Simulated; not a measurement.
# CuI: independent-particle optics

Aim: the dielectric function of CuI in the independent-particle picture, and how it depends on the functional and on the gap. The runs, in order: HSE06 for the gap; optics with PBE on 6×6×4; optics with r2SCAN on 6×6×4; optics with PBE and scissors to the HSE06 gap on 6×6×4; optics with PBE with spin-orbit coupling on 6×6×2.

Computed with the unnamed code (plane waves, PAW; no local fields, no excitons, unless a step's input says otherwise).

3 further runs of the same task are left out: 3 that didn't finish. Runs told in other sessions of the task aren't counted.

### 1 The structure to begin with

The structure is hexagonal, space group P6_3mc (No. 186). The conventional cell has a = 4.247 Å, b = 4.247 Å, c = 7.000 Å, α = 90.00°, β = 90.00°, γ = 120.00°. Cu (site symmetry 3m) is surrounded by 4 I at 2.61 Å. Around I (site symmetry 3m) lie 4 Cu at 2.61 Å.

Structure file:

```cif
data_structure
_symmetry_space_group_name_H-M 'P 1'
_symmetry_Int_Tables_number 1
_cell_length_a 4.2470
_cell_length_b 4.2470
_cell_length_c 6.9997
_cell_angle_alpha 90.000
_cell_angle_beta 90.000
_cell_angle_gamma 120.000
_cell_volume 109.34
loop_
_atom_site_label
_atom_site_type_symbol
_atom_site_fract_x
_atom_site_fract_y
_atom_site_fract_z
_atom_site_occupancy
Cu1 Cu 0.33333 0.66667 0.00641 1
Cu2 Cu 0.66667 0.33333 0.50641 1
I1 I 0.33333 0.66667 0.37859 1
I2 I 0.66667 0.33333 0.87859 1
```

Cell and atoms come from an earlier r2SCAN relaxation. No spin polarisation is used; should the compound be magnetic, its bands and low-energy spectrum would differ. Spin-orbit coupling, which matters for I, is in the runs so named alone.

### 2 HSE06 levels at special points

The input, input.yaml:

```yaml
crystal:
  lattice:
    - [4.2469547059, 0.0, 0.0]
    - [-2.123477353, 3.677970664, 0.0]
    - [0.0, 0.0, 6.9996576868]
  atoms:
    - { symbol: Cu, position: [0.3333333333, 0.6666666667, 0.0064098744] }
    - { symbol: Cu, position: [0.6666666667, 0.3333333333, 0.5064098744] }
    - { symbol: I, position: [0.3333333333, 0.6666666667, 0.3785901256] }
    - { symbol: I, position: [0.6666666667, 0.3333333333, 0.8785901256] }
kpoints:
  mp_grid: { grid: [6, 6, 2] }
  band_path:
    path:
      - [0.0, 0.0, 0.0]
      - [0.5, 0.0, 0.0]
      - [0.3333333333, 0.3333333333, 0.0]
      - [0.0, 0.0, 0.5]
      - [0.5, 0.0, 0.5]
      - [0.3333333333, 0.3333333333, 0.5]
    npoints: 1
hamiltonian:
  xc: hse06
scf:
  occupations: { method: fixed }
  n_extra_bands: 5
output:
  forces: true
  stress: true
  eigenvalues: true
```

Command:

```
dft run input.yaml --threads 4 --pin off --max-ram 3686MiB --backend cpu --events-out ev --progress --plain --runs-dir out
```

The program printed:

```text
Warning: output.stress: scf.convergence.dr2_threshold = 1e-7 eV (the SCF's general default) is looser than the 4e-10 eV advised for a printed stress (1e-10 eV for each atom of the cell: 4). What an SCF threshold leaves in a stress goes as its square root, and in the free energy as the threshold itself, and one threshold admits the most on a small cell: of the crystals measured, under no hybrid functional and no lock of the moments, on runs that ended without the residual-converged pass, on stresses that held no estimate of that error, the worst erred by over 100 MPa in a component at 1e-7 eV an atom and by under 5 at 1e-10. Set scf.convergence.dr2_threshold to 4e-10 eV or tighter. The threshold is an SCF's pass mark: one that does not reach it within its budget of iterations ends unconverged, or closes short of it on a stop that the run arms, and scf.convergence.dr2_threshold's page says what that costs each kind of run
Warning: output.stress: scf.exx.energy_threshold = 1e-6 eV is looser than the 4e-8 eV advised for a stress under a hybrid functional (1e-8 eV for each atom of the cell: 4). Every SCF of the exchange loop can meet its threshold on dr2 while the loop round them stops early: no threshold on dr2 bounds what that leaves in the stress. Set scf.exx.energy_threshold to 4e-8 eV or tighter. The threshold is the loop's pass mark: a loop that does not reach it within its budget of cycles ends unconverged, and scf.exx.energy_threshold's page has the law
Warning: RAYON_NUM_THREADS=4 ignored (pool sized by the plan → 4); use --threads N
scf.n_extra_bands = 5 over 36 filled bands (N_el = 72.0): the run solves 41 bands
Engine: dft, aarch64-unknown-linux-gnu
Pseudopotentials: kind: paw
Pseudopotential: Cu, paw, valence charge 19, recommended cutoff 420 eV (normal), Cu.paw
Pseudopotential: I, paw, valence charge 17, recommended cutoff 420 eV (normal), I.paw
Functional definition: HSE06
  parameter a = 0.25
  parameter omega = 0.11/bohr
  exchange = pbe_x - a*pbe_x_sr(omega) + a*exact_x_sr(omega)
  correlation = pbe_c
davidson cushion auto → on  (no smearing: the cushion is to keep the highest requested band from converging to the state above it; pin scf.eigensolver.cushion to override)
Crystal: 4 atoms, lattice volume = 109.336 Å³
Basis set: ecut = 420 eV, 2105 PW (Γ), exchange–correlation on 60×60×96 points (8 copies of the dense FFT grid, shifted against one another)
Bands: 41, of which v1, the nominal top of the filled ones, is band 36 counted from 1 (35 counted from 0)
Symmetry: 12 space group operations
Space group: P63mc (ITA 186), of the structure as read, at distance tolerance 4.8e-5 Å
k-points: 14 of 72
Non-local potential: Cu, projectors of the file, l = 0: 3, l = 1: 2, l = 2: 3, l = 3: 1
Non-local potential: I, projectors of the file, l = 0: 2, l = 1: 2, l = 2: 2, l = 3: 2
PAW form: soft (Blöchl's): semilocal exchange-correlation on the pseudo side does not see the compensation charge
PAW frozen core: Cu, regenerated for the run's functional, and the local potential with it (the file was generated under x = pbe(κ = 0.804, μ = 0.2195149727645171), c = pbe(β = 0.06672455060314922))
PAW frozen core: I, regenerated for the run's functional, and the local potential with it (the file was generated under x = pbe(κ = 0.804, μ = 0.2195149727645171), c = pbe(β = 0.06672455060314922))
PAW one-centre angular grid: Cu, 590 points (default); XC on 64 Gauss nodes
PAW one-centre angular grid: I, 590 points (default); XC on 96 Gauss nodes
Initial density: superposition of atomic densities (neutral atoms: chi_scale 0, normalization atom), corrected by the library's trained network
Initial wavefunctions: pseudopotential atomic-orbital guess
Functional: x = pbe(κ = 0.804, μ = 0.2195149727645171), c = pbe(β = 0.06672455060314922), warm-up for x = pbe(κ = 0.804, μ = 0.2195149727645171) + 0.25 (exact − pbe) at short range (hse, ω = 0.20786987370883472 Å⁻¹), c = pbe(β = 0.06672455060314922); HSE06 as pw.x's `hse` composes it (authors' and Libxc's form: `xc: wpbeh`)
SCF iter   1: F=—  HF=-28276.712756 eV  |F-HF|=—  |Δ(HF+E_count)|=         —  Δρ=7.44e-4  dr2=7.87e-4  ethr=1.77e-3  ⟨swp⟩=8.8  Hψ=2608  notcnv=0
preconditioner: auto → none  [insulator: Δε(μ)=1.212 eV  Ē_g=8.066 eV  n_scr=34 (ndim 8)  ℏωp=21.3 eV  f_vac=0.172]
iter 2 solved again at ethr=4.96e-8 eV; its pass at ethr=1.09e-6 eV (dr2=3.57e-5 eV) is discarded
SCF iter   2: F=-28276.713532 eV  HF=-28276.713455 eV  |F-HF|=7.68e-5  |Δ(HF+E_count)|=   6.98e-4  Δρ=2.73e-4  dr2=3.56e-5  ethr=4.96e-8  ⟨swp⟩=3.4  Hψ=3725  notcnv=0
SCF 1 stopped early in 2 iterations: F = -28276.713532 eV  dr2 = 3.56e-5
Initial density: handed on by an earlier stage of this run
Initial wavefunctions: those handed on with the density
Functional: x = pbe(κ = 0.804, μ = 0.2195149727645171) + 0.25 (exact − pbe) at short range (hse, ω = 0.20786987370883472 Å⁻¹), c = pbe(β = 0.06672455060314922); HSE06 as pw.x's `hse` composes it (authors' and Libxc's form: `xc: wpbeh`)
Exchange kernel: α = 0.2500, screened, ω = 0.2079 Å⁻¹, Wigner–Seitz truncation, v(0) = 1036.6953 eV·Å³, q-mesh 6×6×2, nearest image of the exchange supercell L = 14.00 Å, pair-density grid 20×20×32, without the augmentation charges, whose exchange is taken in its separable form by FFT convolution over the k-point mesh (sized by the pseudopotential files, 25×25×48 at the most), smooth part of the exact exchange by density-matrix convolution
Frozen-core exchange: fock
SCF iter   1: F=—  HF=-28285.015466 eV  |F-HF|=—  |Δ(HF+E_count)|=         —  Δρ=3.24e-2  dr2=7.77e-1  ethr=4.95e-7  ⟨swp⟩=7.4  Hψ=3148  notcnv=0
preconditioner: auto → none  [insulator: Δε(μ)=2.917 eV  Ē_g=10.217 eV  n_scr=34 (ndim 8)  ℏωp=21.3 eV  f_vac=0.171]
SCF iter   2: F=—  HF=-28285.031287 eV  |F-HF|=—  |Δ(HF+E_count)|=   1.58e-2  Δρ=2.70e-2  dr2=5.62e-1  ethr=4.95e-7  ⟨swp⟩=6.3  Hψ=2682  notcnv=0
SCF iter   3: F=—  HF=-28284.854302 eV  |F-HF|=—  |Δ(HF+E_count)|=   1.77e-1  Δρ=5.60e-3  dr2=2.55e-2  ethr=4.95e-7  ⟨swp⟩=6.0  Hψ=2488  notcnv=0
SCF iter   4: F=—  HF=-28284.881794 eV  |F-HF|=—  |Δ(HF+E_count)|=   2.75e-2  Δρ=2.95e-3  dr2=6.20e-3  ethr=4.95e-7  ⟨swp⟩=4.6  Hψ=2262  notcnv=0
SCF iter   5: F=—  HF=-28284.880564 eV  |F-HF|=—  |Δ(HF+E_count)|=   1.23e-3  Δρ=1.54e-4  dr2=9.19e-5  ethr=4.95e-7  ⟨swp⟩=4.0  Hψ=1926  notcnv=0
SCF iter   6: F=—  HF=-28284.881140 eV  |F-HF|=—  |Δ(HF+E_count)|=   5.76e-4  Δρ=2.02e-4  dr2=6.23e-5  ethr=3.10e-8  ⟨swp⟩=4.4  Hψ=2148  notcnv=0
SCF iter   7: F=-28284.881118 eV  HF=-28284.881118 eV  |F-HF|=1.70e-7  |Δ(HF+E_count)|=   2.15e-5  Δρ=2.81e-5  dr2=2.66e-6  ethr=3.10e-8  ⟨swp⟩=4.0  Hψ=1680  notcnv=0
SCF 2 stopped early in 7 iterations: F = -28284.881118 eV  dr2 = 2.66e-6
  Residual-converged pass: ⟨swp⟩=4.0  Hψ=1859  notcnv=0  max |occ|·‖R‖ = 6.4e-6 eV (tolerance 6.7e-6 eV)  dr2=2.65e-6  dr2_onsite=1.93e-7  max |Δocc| = 0.0e0
hybrid outer 1: dexx = +3.407e-2 eV, tail = 2.30e-4 eV
Exchange kernel: α = 0.2500, screened, ω = 0.2079 Å⁻¹, Wigner–Seitz truncation, v(0) = 1036.6953 eV·Å³, q-mesh 6×6×2, nearest image of the exchange supercell L = 14.00 Å, pair-density grid 20×20×32, without the augmentation charges, whose exchange is taken in its separable form by FFT convolution over the k-point mesh (sized by the pseudopotential files, 25×25×48 at the most), smooth part of the exact exchange by density-matrix convolution
Frozen-core exchange: fock
SCF iter   1: F=—  HF=-28284.880699 eV  |F-HF|=—  |Δ(HF+E_count)|=         —  Δρ=1.08e-4  dr2=5.60e-6  ethr=1.60e-6  ⟨swp⟩=3.0  Hψ=1351  notcnv=0
preconditioner: auto → none  [insulator: Δε(μ)=2.707 eV  Ē_g=9.863 eV  n_scr=34 (ndim 8)  ℏωp=21.3 eV  f_vac=0.177]
SCF iter   2: F=—  HF=-28284.880702 eV  |F-HF|=—  |Δ(HF+E_count)|=   2.71e-6  Δρ=2.45e-5  dr2=5.08e-7  ethr=7.33e-9  ⟨swp⟩=4.0  Hψ=2102  notcnv=0
SCF iter   3: F=—  HF=-28284.880703 eV  |F-HF|=—  |Δ(HF+E_count)|=   1.47e-6  Δρ=8.68e-6  dr2=1.41e-7  ethr=4.01e-10  ⟨swp⟩=4.5  Hψ=1746  notcnv=0  defer=1
SCF iter   4: F=—  HF=-28284.880703 eV  |F-HF|=—  |Δ(HF+E_count)|=   3.56e-8  Δρ=1.92e-6  dr2=8.30e-9  ethr=1.55e-10  ⟨swp⟩=3.0  Hψ=1453  notcnv=0
SCF iter   5: F=—  HF=-28284.880703 eV  |F-HF|=—  |Δ(HF+E_count)|=   2.75e-8  Δρ=2.75e-6  dr2=6.38e-9  ethr=5.51e-12  ⟨swp⟩=5.2  Hψ=1786  notcnv=0  defer=3
SCF iter   6: F=-28284.880703 eV  HF=-28284.880703 eV  |F-HF|=4.22e-10  |Δ(HF+E_count)|=   3.20e-9  Δρ=5.30e-7  dr2=2.76e-10  ethr=5.51e-12  ⟨swp⟩=3.1  Hψ=1679  notcnv=0
SCF 3 converged in 6 iterations: F = -28284.880703 eV  dr2 = 2.76e-10
  Residual-converged pass: ⟨swp⟩=3.0  Hψ=1378  notcnv=0  max |occ|·‖R‖ = 6.2e-7 eV (tolerance 6.3e-7 eV)  dr2=2.72e-10  dr2_onsite=2.81e-10  max |Δocc| = 0.0e0
hybrid outer 2: dexx = +1.699e-6 eV, tail = 1.24e-7 eV, Δε = 5.71e-3 eV (about 2.05e-4 eV left of the loop's levels), ΔF = 2.80e-3 eV/Å (tail 1.44e-3)
Exchange kernel: α = 0.2500, screened, ω = 0.2079 Å⁻¹, Wigner–Seitz truncation, v(0) = 1036.6953 eV·Å³, q-mesh 6×6×2, nearest image of the exchange supercell L = 14.00 Å, pair-density grid 20×20×32, without the augmentation charges, whose exchange is taken in its separable form by FFT convolution over the k-point mesh (sized by the pseudopotential files, 25×25×48 at the most), smooth part of the exact exchange by density-matrix convolution
Frozen-core exchange: fock
SCF iter   1: F=—  HF=-28284.880703 eV  |F-HF|=—  |Δ(HF+E_count)|=         —  Δρ=4.60e-6  dr2=1.49e-8  ethr=8.61e-10  ⟨swp⟩=3.9  Hψ=1359  notcnv=0
preconditioner: auto → none  [insulator: Δε(μ)=2.708 eV  Ē_g=9.864 eV  n_scr=34 (ndim 8)  ℏωp=21.3 eV  f_vac=0.177]
SCF iter   2: F=-28284.880703 eV  HF=-28284.880703 eV  |F-HF|=3.06e-10  |Δ(HF+E_count)|=   2.91e-9  Δρ=9.59e-7  dr2=1.06e-9  ethr=1.96e-11  ⟨swp⟩=3.1  Hψ=1520  notcnv=0
SCF 4 converged in 2 iterations: F = -28284.880703 eV  dr2 = 1.06e-9
  Residual-converged pass: ⟨swp⟩=3.0  Hψ=1697  notcnv=0  max |occ|·‖R‖ = 8.7e-7 eV (tolerance 9.4e-7 eV)  dr2=1.13e-9  dr2_onsite=6.40e-10  max |Δocc| = 0.0e0
hybrid outer 3: dexx = +3.034e-9 eV, tail = 3.49e-9 eV, Δε = 2.09e-4 eV (about 5.19e-5 eV left of the loop's levels), ΔF = 7.55e-5 eV/Å (tail 1.22e-4)
the search or the solves at the SCF's close seem to have found levels that the self-consistency loop had missed (the run counts 1). By its estimate they hold under 1e-12 electrons; where the run keeps them, the occupations were computed again with them
NSCF: frozen V_eff on 6 k-points
hybrid SCF converged: 3 outer / 15 inner (+2 warm-up), last move |dexx| = 3.03e-9 eV, tail = 3.49e-9 eV
Stability not checked: this state was not tested for a lower state beside it, because the functional holds exact exchange (a hybrid, or Hartree-Fock), whose exchange loop this test does not read (fock_operator; see scf.lower_state_search)
Free energy (F): -28284.880703 eV
Frozen-core exchange: fock
Harris-Foulkes:  -28284.880703 eV  (|F-HF|=3.06e-10)
Internal energy: -28284.880703 eV  (E = F + TS)
E sigma→0 (E₀):  -28284.880703 eV
Fermi energy:    7.470209 eV
--- Per-component energies (eV) ---
  E_band       = -1906.556406
  E_kinetic    = 980.650922
  E_local      = -15228.501133  (includes V_loc(G=0)·N_el)
  E_nonlocal   = 647.866870
  E_hartree    = 7106.703114
  E_xc         = -346.113440
  E_vxc        = -384.584270  (∫ρ·V_xc dr)
  E_exx        = -319.690255  (= α·E_x^exact, valence–valence)
  E_paw        = -12774.293138  (= ΣΔE_a)
  E_vpaw       = -1496.012076  (= ΣTr[D̂ρ^β])
  E_aug_tail   = 0.000666  (compensation charges beyond the density's cutoff)
  E_ewald      = -8350.338740
  E_core_change = -1.165574  (= ΣΔE_core)
  E_smearing   = -0.000000  (= −TS)
  E_closure    = 0.000005  (closes the sum)
  Σ components = -28284.880703   (vs F -28284.880703, Δ=0.00e0)
--- Forces (eV/Å), atoms counted from 1 ---
  atom   1  Cu     0.00000000     0.00000000    -0.00269957
  atom   2  Cu    -0.00000000    -0.00000000    -0.00269957
  atom   3  I      0.00000000     0.00000000     0.00267842
  atom   4  I     -0.00000000    -0.00000000     0.00267842
  max |Σ_I F_I| component: 4.23e-5 eV/Å
--- Stress (GPa, compression-positive) ---
        1.385905       0.000000      -0.000000
        0.000000       1.385905      -0.000000
       -0.000000      -0.000000       1.325975
  P = ⅓ Tr σ = 1.3659 GPa (13.659 kbar)
--- Band table (eV; the first three rows and the last of 14) ---
  k-point 0: bands = ["-109.2052", "-109.2051", "-65.0669", "-65.0664", "-65.0648", "-65.0648", "-65.0647", "-65.0647", "-40.3570", "-40.3569", "-40.3543", "-40.3543", "-40.3541", "-40.3541", "-40.3479", "-40.3479", "-40.3477", "-40.3477", "-7.3791", "-6.7367", "1.7836", "3.3700", "3.4123", "3.4123", "3.4980", "3.4980", "4.8236", "4.8236", "4.9170", "4.9170", "4.9526", "6.6065", "6.6065", "7.3835", "7.4702", "7.4702", "10.1779", "10.9879", "13.7786", "13.7786", "13.8914"]
  k-point 1: bands = ["-109.2052", "-109.2052", "-65.0666", "-65.0666", "-65.0648", "-65.0648", "-65.0648", "-65.0648", "-40.3570", "-40.3570", "-40.3542", "-40.3542", "-40.3542", "-40.3542", "-40.3478", "-40.3478", "-40.3478", "-40.3478", "-7.0791", "-7.0791", "2.6266", "2.6266", "3.4438", "3.4438", "3.4438", "3.4438", "4.8816", "4.8816", "4.8816", "4.8816", "5.7472", "5.7472", "7.0164", "7.0164", "7.0164", "7.0164", "11.3336", "11.3336", "14.1706", "14.1706", "14.1706"]
  k-point 2: bands = ["-109.2052", "-109.2051", "-65.0669", "-65.0664", "-65.0648", "-65.0647", "-65.0646", "-65.0646", "-40.3569", "-40.3568", "-40.3543", "-40.3543", "-40.3542", "-40.3541", "-40.3479", "-40.3478", "-40.3477", "-40.3476", "-7.2463", "-6.6644", "1.9798", "3.1245", "3.2314", "3.4080", "3.4307", "3.5237", "4.7763", "4.8193", "4.8635", "4.9280", "5.0116", "5.9084", "6.2808", "6.6382", "7.1629", "7.2587", "11.1315", "11.8006", "13.2687", "14.1540", "14.1784"]
  k-point 13: bands = ["-109.2052", "-109.2052", "-65.0666", "-65.0666", "-65.0646", "-65.0646", "-65.0643", "-65.0643", "-40.3567", "-40.3567", "-40.3542", "-40.3542", "-40.3541", "-40.3541", "-40.3476", "-40.3476", "-40.3476", "-40.3476", "-6.5536", "-6.5536", "2.0842", "2.0842", "2.8828", "2.8828", "3.6595", "3.6595", "4.7863", "4.7863", "4.9586", "4.9586", "5.0990", "5.0990", "5.3951", "5.3951", "6.1123", "6.1123", "12.1774", "12.1774", "13.7787", "13.7787", "14.9130"]
```

Wall time 72 s (4 threads of Arm Neoverse V1, shared host); peak memory 1.9 GiB.

HSE06 puts the least direct gap over the mesh and the named points at 2.708 eV, and the least gap at 2.708 eV.

(Continued in part 2 of 4.)
